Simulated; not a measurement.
# CH₃BF₂Si: one molecule under many settings, part 2 of 2

Gaussian basis; the settings change from run to run. Earlier steps stand in the parts before.

**6. r2SCANh/def2-SVPD**

Set apart from the defaults: atoms shaken by 0.15 Å.

The input, in.yaml:

```yaml
crystal:
  periodic: [false, false, false]
  atoms:
    - {symbol: F, position_ang: [2.219938, 0.286964, -0.369253]}
    - {symbol: Si, position_ang: [0.969623, 0.261265, 0.571684]}
    - {symbol: F, position_ang: [1.246589, -0.401561, 1.557627]}
    - {symbol: B, position_ang: [-1.184822, 0.600616, 0.415938]}
    - {symbol: C, position_ang: [-0.594696, -0.530280, -0.708739]}
    - {symbol: H, position_ang: [-1.746821, 0.798390, 1.083721]}
    - {symbol: H, position_ang: [-1.219949, -1.282044, -1.217430]}
    - {symbol: H, position_ang: [0.109372, -0.354119, -1.401130]}
basis:
  gaussian: {orbitals: def2-SVPD}
hamiltonian: {xc: {name: r2SCANh}}
output: {forces: true}
```

The run is started by

```sh
$ dft run in.yaml --threads 2 --pin off --events-out ev --progress --plain --max-ram 4352MiB
```

Standard output:

```text
Functional definition: r2SCANh
  name "r2SCANh"
  cite "Bursch, Neugebauer, Ehlert & Grimme, J. Chem. Phys. 156, 134105 (2022) doi:10.1063/5.0086040"
  cite "Furness, Kaplan, Ning, Perdew & Sun, J. Phys. Chem. Lett. 11, 8208 (2020) doi:10.1021/acs.jpclett.0c02405"
  cite "Furness, Kaplan, Ning, Perdew & Sun, J. Phys. Chem. Lett. 11, 9248 (2020) doi:10.1021/acs.jpclett.0c03077"
  parent r2scan
  parameter a = 0.1
  parameter k0 = 0.174
  parameter k1 = 0.065
  parameter a1 = 4.9479
  exchange = (1 - a)*r2scan_x(k0 = k0, k1 = k1, a1 = a1) + a*exact_x
  correlation = r2scan_c
1118 factors; their error is unknown
mean field evaluation 1: about -15044.3464 eV, gradient 6.4e1 eV
mean field evaluation 2: about -15032.9606 eV, gradient 8.7e1 eV
mean field evaluation 4: about -15052.7898 eV, gradient 8.1e0 eV
mean field evaluation 8: about -15052.9750 eV, gradient 1.9e-1 eV
mean field evaluation 16: about -15052.9898 eV, gradient 1.1e-4 eV
mean field -15052.98978023 eV, -553.1871711406 hartree, gradient 4.9e-5 eV, S^2 0.000000; 0 other end points of the search recorded, 0 dependent functions left out
the calculation of the forces begins
reference -15052.98979912 eV, -553.1871718347 hartree; 23, 23 occupied and 111, 111 virtual orbitals, 1118 factors
Total energy: -15052.98979912 eV, -553.1871718347 hartree
Atom 0 at     2.219938     0.286964    -0.369253 Å, force     1.787594     0.296078    -1.596237 eV/Å
Atom 1 at     0.969623     0.261265     0.571684 Å, force   -15.131144    23.632675   -34.314611 eV/Å
Atom 2 at     1.246589    -0.401561     1.557627 Å, force    10.718566   -24.159102    36.116318 eV/Å
Atom 3 at    -1.184822     0.600616     0.415938 Å, force    15.436886    -6.327702   -15.910698 eV/Å
Atom 4 at    -0.594696    -0.530280    -0.708739 Å, force    -4.837785     1.850818     5.259139 eV/Å
Atom 5 at    -1.746821     0.798390     1.083721 Å, force   -11.025403     3.446165    12.469379 eV/Å
Atom 6 at    -1.219949    -1.282044    -1.217430 Å, force    -0.197228    -0.317692     0.716392 eV/Å
Atom 7 at     0.109372    -0.354119    -1.401130 Å, force     3.248515     1.578760    -2.739681 eV/Å
Dipole moment:     0.022822    -0.045096     0.214659 e Å
```

It took 2.3 s on 2 threads of Intel Xeon 6975P-C, shared host.

Largest force 44.754 eV/Å, dipole 1.06 D.

**7. SPW92/def2-TZVP**

Set apart from the defaults: unrestricted orbitals, a grid of angular degree 11.

The input, in.yaml:

```yaml
crystal:
  periodic: [false, false, false]
  atoms:
    - {symbol: F, position_ang: [2.092051, 0.667824, -0.426361]}
    - {symbol: Si, position_ang: [0.881256, 0.272922, 0.519489]}
    - {symbol: F, position_ang: [1.556707, -0.602529, 1.652954]}
    - {symbol: B, position_ang: [-0.937779, 0.647660, 0.332882]}
    - {symbol: C, position_ang: [-0.581219, -0.364915, -0.699358]}
    - {symbol: H, position_ang: [-1.905962, 0.740710, 1.009888]}
    - {symbol: H, position_ang: [-1.246724, -1.166268, -1.016400]}
    - {symbol: H, position_ang: [0.233868, -0.252404, -1.428893]}
basis:
  gaussian: {orbitals: def2-TZVP, final_grid: {core_spheres: 5, valence_spheres: 4, degree: 11}}
magnetization: {spin_polarized: true, initial_magnetization: 0}
hamiltonian: {xc: {name: SPW92}}
```

Launched as before.

Standard output:

```text
Functional definition: SPW92
  name "SPW92"
  cite "Dirac, Proc. Camb. Phil. Soc. 26, 376 (1930) doi:10.1017/S0305004100016108"
  cite "Slater, Phys. Rev. 81, 385 (1951) doi:10.1103/PhysRev.81.385"
  cite "Perdew & Wang, Phys. Rev. B 45, 13244 (1992) doi:10.1103/PhysRevB.45.13244"
  exchange = slater_x
  correlation = pw_c
1045 factors; their error is unknown
mean field evaluation 1: about -14981.5097 eV, gradient 5.5e1 eV
mean field evaluation 2: about -14941.9760 eV, gradient 9.3e1 eV
mean field evaluation 4: about -14994.0766 eV, gradient 1.5e1 eV
mean field evaluation 8: about -14994.8610 eV, gradient 7.0e-1 eV
mean field evaluation 16: about -14994.8440 eV, gradient 2.2e-3 eV
mean field -14994.84394918 eV, -551.0503512620 hartree, gradient 4.0e-5 eV, S^2 0.000000; 0 other end points of the search recorded, 0 dependent functions left out
reference -14994.84398969 eV, -551.0503527508 hartree; 23, 23 occupied and 156, 156 virtual orbitals, 1045 factors
Total energy: -14994.84398969 eV, -551.0503527508 hartree
```

Wall time 0.7 s (2 threads of Intel Xeon 6975P-C, shared host).

⟨S²⟩ 0.000.

**8. RPBE/aug-pcseg-2**

Options: the search for lower states set to light.

in.yaml, as its differences from that of step 7:

```diff
@@ -12,4 +12,4 @@
 basis:
-  gaussian: {orbitals: def2-TZVP, final_grid: {core_spheres: 5, valence_spheres: 4, degree: 11}}
-magnetization: {spin_polarized: true, initial_magnetization: 0}
-hamiltonian: {xc: {name: SPW92}}
+  gaussian: {orbitals: aug-pcseg-2}
+hamiltonian: {xc: {name: RPBE}}
+scf: {lower_state_search: light}
```

Same command.

Standard output:

```text
Functional definition: RPBE
  name "RPBE"
  cite "Hammer, Hansen & Nørskov, Phys. Rev. B 59, 7413 (1999) doi:10.1103/PhysRevB.59.7413"
  cite "Perdew, Burke & Ernzerhof, Phys. Rev. Lett. 77, 3865 (1996) doi:10.1103/PhysRevLett.77.3865"
  parameter kappa = 0.804
  parameter beta = 0.06672455060314922
  exchange = rpbe_x(kappa = kappa, mu = beta*pi^2/3)
  correlation = pbe_c(beta = beta)
1307 factors; their error is unknown
mean field evaluation 1: about -15063.3438 eV, gradient 7.9e1 eV
mean field evaluation 2: about -15021.9655 eV, gradient 1.3e2 eV
mean field evaluation 4: about -15076.4583 eV, gradient 2.1e1 eV
mean field evaluation 8: about -15077.3151 eV, gradient 2.3e-1 eV
mean field evaluation 16: about -15077.2699 eV, gradient 4.0e-4 eV
mean field -15077.26992078 eV, -554.0794498480 hartree, gradient 3.8e-5 eV, S^2 0.000000; 0 other end points of the search recorded, 0 dependent functions left out
reference -15077.26998662 eV, -554.0794522675 hartree; 23, 23 occupied and 280, 280 virtual orbitals, 1307 factors
Total energy: -15077.26998662 eV, -554.0794522675 hartree
```

It took 3 s on 2 threads of Intel Xeon 6975P-C, shared host.

**9. PBE0-DH/def2-TZVPP**

Options: a grid of angular degree 47.

in.yaml, as its differences from that of step 8:

```diff
@@ -12,4 +12,3 @@
 basis:
-  gaussian: {orbitals: aug-pcseg-2}
-hamiltonian: {xc: {name: RPBE}}
-scf: {lower_state_search: light}
+  gaussian: {orbitals: def2-TZVPP, final_grid: {core_spheres: 20, valence_spheres: 16, degree: 47}}
+hamiltonian: {xc: {name: PBE0-DH}}
```

Launched as before.

Standard output:

```text
Functional definition: PBE0-DH
  name "PBE0-DH"
  cite "Brémond & Adamo, J. Chem. Phys. 135, 024106 (2011) doi:10.1063/1.3604569"
  cite "Perdew, Burke & Ernzerhof, Phys. Rev. Lett. 77, 3865 (1996) doi:10.1103/PhysRevLett.77.3865"
  parameter a = 1/2
  parameter c = 1/8
  exchange = (1 - a)*pbe_x + a*exact_x
  correlation = (1 - c)*pbe_c + c*(mp2_os + mp2_ss)
1268 factors; integrals over basis functions are off by at most 9.0e-4 eV
mean field evaluation 1: about -15057.8231 eV, gradient 5.3e1 eV
mean field evaluation 2: about -15057.9549 eV, gradient 5.4e1 eV
mean field evaluation 4: about -15063.4412 eV, gradient 3.3e0 eV
mean field evaluation 8: about -15063.4820 eV, gradient 2.6e-1 eV
mean field evaluation 16: about -15063.4823 eV, gradient 1.6e-4 eV
mean field -15063.48228862 eV, -553.5727637117 hartree, gradient 6.7e-6 eV, S^2 0.000000; 0 other end points of the search recorded, 0 dependent functions left out
9 core orbitals not correlated: weight in the atoms' cores, before any rotation towards them, 1.000 or more for the frozen orbitals, at most 0.000 for the correlated occupied ones
reference -15063.48230850 eV, -553.5727644423 hartree; 14, 14 occupied and 185, 185 virtual orbitals, 1268 factors
second order -29.07534023 eV of doubles, -0.00000000 eV of singles
Total energy: -15067.11672603 eV, -553.7063268229 hartree
```

Wall time 4.6 s (2 threads of Intel Xeon 6975P-C, shared host); peak memory 0.5 GiB.

**10. PBE0/aug-cc-pVDZ**

Set apart from the defaults: multiplicity 3, D3(BJ) with three-body dispersion.

in.yaml, as its differences from that of step 9:

```diff
@@ -12,3 +12,5 @@
 basis:
-  gaussian: {orbitals: def2-TZVPP, final_grid: {core_spheres: 20, valence_spheres: 16, degree: 47}}
-hamiltonian: {xc: {name: PBE0-DH}}
+  gaussian: {orbitals: aug-cc-pVDZ}
+magnetization: {spin_polarized: true, initial_magnetization: 2}
+hamiltonian: {xc: {name: PBE0}, dispersion: d3bjatm}
+output: {forces: true}
```

Launched as before.

Standard output:

```text
Functional definition: PBE0
  name "PBE0"
  cite "Adamo & Barone, J. Chem. Phys. 110, 6158 (1999) doi:10.1063/1.478522"
  cite "Perdew, Burke & Ernzerhof, Phys. Rev. Lett. 77, 3865 (1996) doi:10.1103/PhysRevLett.77.3865"
  parent pbe
  parameter a = 0.25
  parameter kappa = 0.804
  parameter beta = 0.06672455060314922
  exchange = (1 - a)*pbe_x(kappa = kappa, mu = beta*pi^2/3) + a*exact_x
  correlation = pbe_c(beta = beta)
1417 factors; integrals over basis functions are off by at most 5.2e-4 eV
mean field evaluation 1: about -15051.5806 eV, gradient 4.5e1 eV
mean field evaluation 2: about -15036.8365 eV, gradient 6.4e1 eV
mean field evaluation 4: about -15060.9832 eV, gradient 6.9e0 eV
mean field evaluation 8: about -15061.2211 eV, gradient 2.1e-1 eV
mean field evaluation 16: about -15061.2227 eV, gradient 1.6e-3 eV
mean field -15061.22269349 eV, -553.4897251223 hartree, gradient 4.1e-5 eV, S^2 2.008165; 2 other end points of the search recorded, 0 dependent functions left out
the calculation of the forces begins
reference -15061.22276912 eV, -553.4897279017 hartree; 24, 22 occupied and 122, 124 virtual orbitals, 1417 factors
Total energy: -15061.34910155 eV, -553.4943705327 hartree
Atom 0 at     2.092051     0.667824    -0.426361 Å, force     0.985388     0.657751    -0.695857 eV/Å
Atom 1 at     0.881256     0.272922     0.519489 Å, force    -0.721928    -0.776619     1.468692 eV/Å
Atom 2 at     1.556707    -0.602529     1.652954 Å, force     1.059506    -1.068851     0.949398 eV/Å
Atom 3 at    -0.937779     0.647660     0.332882 Å, force    -2.028344     2.087205     0.662147 eV/Å
Atom 4 at    -0.581219    -0.364915    -0.699358 Å, force     0.930973    -0.883154    -2.456224 eV/Å
Atom 5 at    -1.905962     0.740710     1.009888 Å, force     0.042392     0.650055     0.218912 eV/Å
Atom 6 at    -1.246724    -1.166268    -1.016400 Å, force     0.404777    -1.154587     0.978606 eV/Å
Atom 7 at     0.233868    -0.252404    -1.428893 Å, force    -0.672764     0.488201    -1.125674 eV/Å
Dipole moment:     0.033366    -0.143222    -0.205958 e Å
```

Run time: 4.7 s. Hardware: 2 threads of Intel Xeon 6975P-C, shared host; peak memory 0.5 GiB.

Largest force 2.985 eV/Å, dipole 1.22 D, ⟨S²⟩ 2.008.

**11. The runs in one table**

| level | charge | multiplicity | geometry | functions | energy (eV) | time |
| --- | --- | --- | --- | --- | --- | --- |
| wB97X-V/6-31G | 1 | 2 | relaxed | 55 | -15056.799 | 24 s |
| wB97X/6-31G* | 0 | 1 | relaxed | 85 | -15072.293 | 1.6 s |
| RPBE/def2-TZVP | 0 | 1 | shaken | 179 | -15077.907 | 2.1 s |
| RPBE/cc-pVTZ | -1 | 2 | relaxed, point charge | 196 | -15081.350 | 4.5 s |
| r2SCANh/def2-SVPD | 0 | 1 | shaken | 134 | -15052.990 | 2.3 s |
| SPW92/def2-TZVP | 0 | 1 | relaxed | 179 | -14994.844 | 0.7 s |
| RPBE/aug-pcseg-2 | 0 | 1 | relaxed | 303 | -15077.270 | 3 s |
| PBE0-DH/def2-TZVPP | 0 | 1 | relaxed | 208 | -15067.117 | 4.6 s |
| PBE0/aug-cc-pVDZ | 0 | 3 | relaxed | 146 | -15061.349 | 4.7 s |

**12. What came out**

This closing draws on all 2 parts.

| quantity | value |
| --- | --- |
| runs | 9 |
| quickest | SPW92/def2-TZVP, 0.7 s |
| slowest | wB97X-V/6-31G, 24 s |
| spread of total energies, same state and geometry | 82.4 eV |

What this shows: Run time spans a factor of 34, from SPW92/def2-TZVP to wB97X-V/6-31G. The jobs differ in tasks and options as well as level. The totals spread over 82 eV; they can't be compared across methods or bases. At the PBE0-D4/def2-TZVP geometry and in the same state, runs without warnings or point charges leave forces up to 0.78 eV/Å (wB97X/6-31G*), against 44.8 eV/Å where the atoms were moved.
